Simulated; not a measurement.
# Ba: stress in a strained cell

Ba is deformed so: zz strain of -2 %. What stress and forces result, by LAPW, PAW and all-electron datasets made for the crystal?

Method: DFT PBEsol, scalar-relativistic.

## 1. The structure to begin with

The structure is cubic, space group Im-3m (No. 229). Conventional cell: a = 5.000 Å, b = 5.000 Å, c = 5.000 Å, α = 90.00°, β = 90.00°, γ = 90.00°. Around Ba (site symmetry m-3m) lie 8 Ba at 4.33 Å.

Coordinates:

```xyz
1
Lattice="-2.5000 2.5000 2.5000 2.5000 -2.5000 2.5000 2.5000 2.5000 -2.5000" Properties=species:S:1:pos:R:3 pbc="T T T"
Ba    0.0000    0.0000    0.0000
```

## 2. The deformed structure

Space group Im-3m before, I4/mmm after.

## 3. Full-potential LAPW

Input file input.yaml:

```yaml
crystal:
  lattice:
    - [-2.5, 2.5, 2.45]
    - [2.5, -2.5, 2.45]
    - [2.5, 2.5, -2.45]
  atoms:
    - { symbol: Ba, position: [0.0, 0.0, 0.0] }
kpoints:
  mp_grid: { grid: [10, 10, 10] }
  band_path:
    path:
      - [0.0, 0.0, 0.0]
      - [0.0, 0.0, 0.5]
      - [-0.5, 0.5, 0.5]
      - [0.0, 0.0, 0.0]
      - [0.4901, 0.4901, -0.4901]
      - [-0.4901, 0.5099, 0.4901]
      - [-0.5, 0.5, 0.5]
      - [0.0, 0.0, 0.5]
      - [0.25, 0.25, 0.25]
    npoints: 5
scf:
  occupations: { method: fermi_dirac, width: 0.05 }
hamiltonian:
  xc: pbesol
  pseudopotentials: { kind: all_electron, lapw: { basis_error: 0.0005 } }
output:
  forces: true
  stress: true
  eigenvalues: true
```

Command:

```sh
$ dft run input.yaml --threads 1 --pin off --max-ram 3072MiB --backend cpu --events-out ev --progress --plain --runs-dir out
```

The log of the run, shortened:

```text
LAPW: plane waves up to 4.659 Å⁻¹, error target 5.0e-4 eV per atom; small_component_spin mean_spin; Ba in spheres of 2.151 Å, 20 of its electrons in bands, Dirac shells []
[...]
Pseudopotentials: kind: all_electron
Pseudopotential: Ba, LAPW, valence charge 20, Koelling and Harmon's equation, gaussian nucleus
Functional definition: PBEsol
[...]
Crystal: 1 atoms, lattice volume = 61.250 Å³
Basis set: ecut = 82.69648936625155 eV, 87 PW (Γ), exchange–correlation at level 2
Bands: 14, of which v1, the nominal top of the filled ones, is band 10 counted from 1 (9 counted from 0)
Symmetry: 16 space group operations
Space group: I4/mmm (ITA 139), of the structure as read, at distance tolerance 3.9e-5 Å
k-points: 102 of 1000
[...]
SCF iter   1: F=—  HF=-221285.376123 eV  |F-HF|=—  |Δ(HF+E_count)|=         —  Δρ=2.04e-3  dr2=3.50e-3  ethr=1.74e-5  ⟨swp⟩=6.6  Hψ=11426  notcnv=0
[...]
SCF iter   7: F=-221285.379314 eV  HF=-221285.379314 eV  |F-HF|=2.01e-9  |Δ(HF+E_count)|=   1.85e-7  Δρ=3.79e-6  dr2=1.11e-8  ethr=5.36e-9  ⟨swp⟩=2.0  Hψ=4720  notcnv=0
[...]
NSCF: frozen V_eff on 41 k-points
SCF converged after 7 iterations
Free energy (F): -221285.379314 eV
[...]
E sigma→0 (E₀):  -221285.373656 eV
Entropy (-TS):   -0.011316 eV (-11.316 meV/atom)
Fermi energy:    7.811147 eV
[...]
--- Forces (eV/Å), atoms counted from 1 ---
  atom   1  Ba    -0.00000000     0.00000000     0.00000000
[...]
--- Stress (GPa, compression-positive) ---
       -0.476904       0.000000       0.000000
        0.000000      -0.476904      -0.000000
        0.000000      -0.000000      -0.376077
  P = ⅓ Tr σ = -0.4433 GPa (-4.433 kbar)
--- Band table (eV; the first three rows and the last of 102) ---
  k-point 0: bands = ["-76.7459", "-76.7457", "-76.7457", "-76.7406", "-76.7404", "-20.9738", "-5.8836", "-5.8836", "-5.8828", "5.0532", "9.5979", "9.7249", "9.7249", "11.0591"]
[...]
```

Wall time 5.7 s (1 thread of Intel Xeon Platinum 8488C (Sapphire Rapids), shared host); peak memory 0.29 GiB.

Result: pressure -0.44 GPa; no gap.

## 4. PAW with frozen cores

Input file input.yaml:

```yaml
crystal:
  lattice:
    - [-2.5, 2.5, 2.45]
    - [2.5, -2.5, 2.45]
    - [2.5, 2.5, -2.45]
  atoms:
    - { symbol: Ba, position: [0.0, 0.0, 0.0] }
kpoints:
  mp_grid: { grid: [10, 10, 10] }
scf:
  occupations: { method: fermi_dirac, width: 0.05 }
hamiltonian:
  xc: pbesol
  pseudopotentials: { kind: paw }
output:
  forces: true
  stress: true
  eigenvalues: true
  efg: { contact_densities: true }
```

Command:

```sh
$ dft run input.yaml --threads 1 --pin off --max-ram 3072MiB --backend cpu --events-out ev --progress --plain --runs-dir out
```

The log of the run, shortened:

```text
Ba: output.efg is read without spin–orbit coupling, which moves field gradients at and beside such atoms by some per cent and up to a factor of two; PAW files take it under magnetization.noncollinear and magnetization.spin_orbit
[...]
Pseudopotentials: kind: paw
Pseudopotential: Ba, paw, valence charge 10, recommended cutoff 420 eV (normal)
Functional definition: PBEsol
[...]
Crystal: 1 atoms, lattice volume = 61.250 Å³
Basis set: ecut = 420 eV, 1197 PW (Γ), exchange–correlation on 60×60×60 points (8 copies of the dense FFT grid, shifted against one another)
Bands: 9, of which v1, the nominal top of the filled ones, is band 5 counted from 1 (4 counted from 0)
Symmetry: 16 space group operations
Space group: I4/mmm (ITA 139), of the structure as read, at distance tolerance 3.9e-5 Å
k-points: 102 of 1000
[...]
SCF converged after 6 iterations
Free energy (F): -5862.609335 eV
[...]
E sigma→0 (E₀):  -5862.603677 eV
Entropy (-TS):   -0.011316 eV (-11.316 meV/atom)
Fermi energy:    5.917378 eV
[...]
--- Forces (eV/Å), atoms counted from 1 ---
  atom   1  Ba     0.00000000     0.00000000    -0.00000000
[...]
--- Stress (GPa, compression-positive) ---
       -0.477525       0.000000       0.000000
        0.000000      -0.477525       0.000000
        0.000000      -0.000000      -0.376670
  P = ⅓ Tr σ = -0.4439 GPa (-4.439 kbar)
--- PAW observables at the nuclei: V_zz in 10²¹ V/m², potentials from the cell's mean, atoms counted from 1 ---
  atom   1  Ba V_zz =    +0.027308   η = 0.0000   by run symmetry: allowed
            electrostatic potential = -9619.010431 V   contact ρ = 2062689.746734 e/Å³
--- Band table (eV; the first three rows and the last of 102) ---
  k-point 0: bands = ["-22.8684", "-7.7776", "-7.7776", "-7.7768", "3.1593", "7.7041", "7.8311", "7.8311", "9.1653"]
[...]
```

Run time: 3.4 s. Hardware: 1 thread of Intel Xeon Platinum 8488C (Sapphire Rapids), shared host; peak memory 0.45 GiB.

In short: pressure -0.44 GPa; no gap; Vzz Ba 0.03 (η = 0.00) (10²¹ V/m²).

## 5. All-electron PAW on datasets made for the crystal

Changes to input.yaml since step 4:

```diff
@@ -13,3 +13,3 @@
   xc: pbesol
-  pseudopotentials: { kind: paw }
+  pseudopotentials: { kind: all_electron, datasets: crystal }
 output:
```

Command:

```sh
$ dft run input.yaml --threads 1 --pin off --max-ram 3072MiB --backend cpu --events-out ev --progress --plain --runs-dir out
```

The log of the run, shortened:

```text
[...]
Ba: output.efg is read without spin–orbit coupling, which moves field gradients at and beside such atoms by some per cent and up to a factor of two; PAW files take it under magnetization.noncollinear and magnetization.spin_orbit
[...]
Pseudopotentials: kind: all_electron
Pseudopotential: Ba, paw, valence charge 10, recommended cutoff 220 eV (normal), Koelling and Harmon's equation, gaussian nucleus
Functional definition: PBEsol
[...]
Crystal: 1 atoms, lattice volume = 61.250 Å³
Basis set: ecut = 220 eV, 441 PW (Γ), exchange–correlation on 48×48×48 points (8 copies of the dense FFT grid, shifted against one another)
Bands: 9, of which v1, the nominal top of the filled ones, is band 5 counted from 1 (4 counted from 0)
Symmetry: 16 space group operations
Space group: I4/mmm (ITA 139), of the structure as read, at distance tolerance 3.9e-5 Å
k-points: 102 of 1000
[...]
In the spheres:  the bands' charges fall short by 6.4e-7 e at most (sound up to 1e-3)
Fermi energy:    7.811115 eV
[...]
  The terms above E_closure are by the made datasets' own strengths, without shells solved beside the bands.
--- Forces (eV/Å), atoms counted from 1 ---
  atom   1  Ba    -0.00000000     0.00000000     0.00000000
[...]
--- Stress (GPa, compression-positive) ---
       -0.477151      -0.000000       0.000000
       -0.000000      -0.477151      -0.000000
       -0.000000      -0.000000      -0.376327
  P = ⅓ Tr σ = -0.4435 GPa (-4.435 kbar)
--- PAW observables at the nuclei: V_zz in 10²¹ V/m², potentials from the cell's mean, atoms counted from 1 ---
  atom   1  Ba V_zz =    +0.026597   η = 0.0000   by run symmetry: allowed
            electrostatic potential = -9616.716424 V   contact ρ = 2062307.486465 e/Å³
--- Band table (eV; the first three rows and the last of 102) ---
  k-point 0: bands = ["-20.9741", "-5.8838", "-5.8838", "-5.8831", "5.0532", "9.5978", "9.7248"]
[...]
```

Wall time 5.9 s (1 thread of Intel Xeon Platinum 8488C (Sapphire Rapids), shared host); peak memory 0.43 GiB.

Result: pressure -0.44 GPa; no gap; Vzz Ba 0.03 (η = 0.00) (10²¹ V/m²).

## 6. Side by side

Stress (GPa, compression positive):

| method | xx | yy | zz | yz | xz | xy |
| --- | --- | --- | --- | --- | --- | --- |
| LAPW | -0.48 | -0.48 | -0.38 | 0.00 | 0.00 | 0.00 |
| PAW | -0.48 | -0.48 | -0.38 | 0.00 | 0.00 | 0.00 |
| crystal datasets | -0.48 | -0.48 | -0.38 | 0.00 | 0.00 | 0.00 |

```
          method  pressure (GPa)  Vzz Ba (10²¹ V/m²)  SCF cycles, all passes
            LAPW           -0.44                   –                       7
             PAW           -0.44                0.03                       6
crystal datasets           -0.44                0.03                       7
```

## 7. What came out

```
                                 quantity                                              value
                                 pressure  LAPW -0.44, PAW -0.44, crystal datasets -0.44 GPa
largest shear or deviatoric stress (LAPW)                                           0.07 GPa
```

**Reading.** The largest part of the stress beyond the pressure is 0.07 GPa in size, in the zz component. No run of the undeformed cell stands beside it, so the pressure holds what the given cell had before the change. PAW: stress within 0.01 GPa of LAPW. Crystal datasets: stress within 0.01 GPa of LAPW. Spin-orbit coupling is left out, though the cell holds Ba; in elements this heavy it can shift bands and gaps by tenths of an eV.
